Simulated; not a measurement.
The system is PBr.

```
CELL_PARAMETERS angstrom
4.93856 0.00000 0.00000
-2.06239 5.19450 0.00000
-0.69678 -0.65377 6.23326
ATOMIC_POSITIONS crystal
Br 0.66580 0.85501 0.24276
Br 0.33420 0.14499 0.75724
P 0.64072 0.49976 0.63187
P 0.35928 0.50024 0.36813
```

The cell comes from a database or a generator and needn't be the stable form of this composition.

```yaml
Program: an electronic-structure code
Task: relaxation of cell and atoms
Functional: PBE
Dispersion: D3(BJ)-ATM
Potentials_or_basis: built-in PAW
Cutoff: "420 eV (not typed: the program's choice for these potentials)"
k_mesh: 6 × 5 × 5
Occupations: fermi-dirac, width 0.05 eV
Spin: no spin polarisation
```

At the start: volume 39.98 Å³/atom.

Question: How do energy, volume and symmetry change on relaxing?

Answer: It ends after 15 steps and the volume is 30.28 Å³/atom (-24.3 %); space group P-1 (No. 2, to 0.05 Å).

Step by step:
| step | energy change (eV) | largest force (eV/Å) | volume (Å³) |
| --- | --- | --- | --- |
| 1 | 0.0000 | 0.0984 | 159.90 |
| 2 | -0.0444 | 0.0587 | 150.53 |
| 3 | -0.1088 | 0.1123 | 137.35 |
| 4 | -0.1451 | 0.2976 | 126.99 |
| 5 | -0.1667 | 0.1441 | 117.81 |
| 6 | -0.1723 | 0.1840 | 120.49 |
| 7 | -0.1743 | 0.0592 | 120.44 |
| 8 | -0.1761 | 0.0469 | 121.70 |
| 9 | -0.1763 | 0.0068 | 121.64 |
| 10 | -0.1764 | 0.0070 | 121.58 |
| 11 | -0.1764 | 0.0129 | 121.40 |
| 12 | -0.1765 | 0.0082 | 121.36 |
| 13 | -0.1765 | 0.0046 | 121.32 |
| 14 | -0.1766 | 0.0097 | 121.12 |
| 15 | -0.1752 | 0.0095 | 121.12 |

Final structure:
```
Br P
1.0
     4.10875   -0.04677   -0.02407
    -1.76505    5.17463   -0.07274
    -0.60389   -0.74156    5.73444
Br P
2 2
Direct
  0.69222 0.83187 0.21217
  0.30778 0.16813 0.78783
  0.67825 0.49757 0.63828
  0.32175 0.50243 0.36172
```

Caveat: the volume moved by over 15 %; the plane-wave basis is chosen anew once the cell has moved, so the energies of steps on either side of that aren't comparable.

The run behind this (4 atoms in its input) took 1.8 min of wall time on 2 threads of Arm Neoverse V1, with a peak memory of 0.51 GiB. Launch command: `dft run input.yaml --threads 2 --pin off --max-ram 5632MiB --backend cpu --events-out ev --progress --plain --runs-dir out`. The host was shared, so the time is rough. The program was a development build.
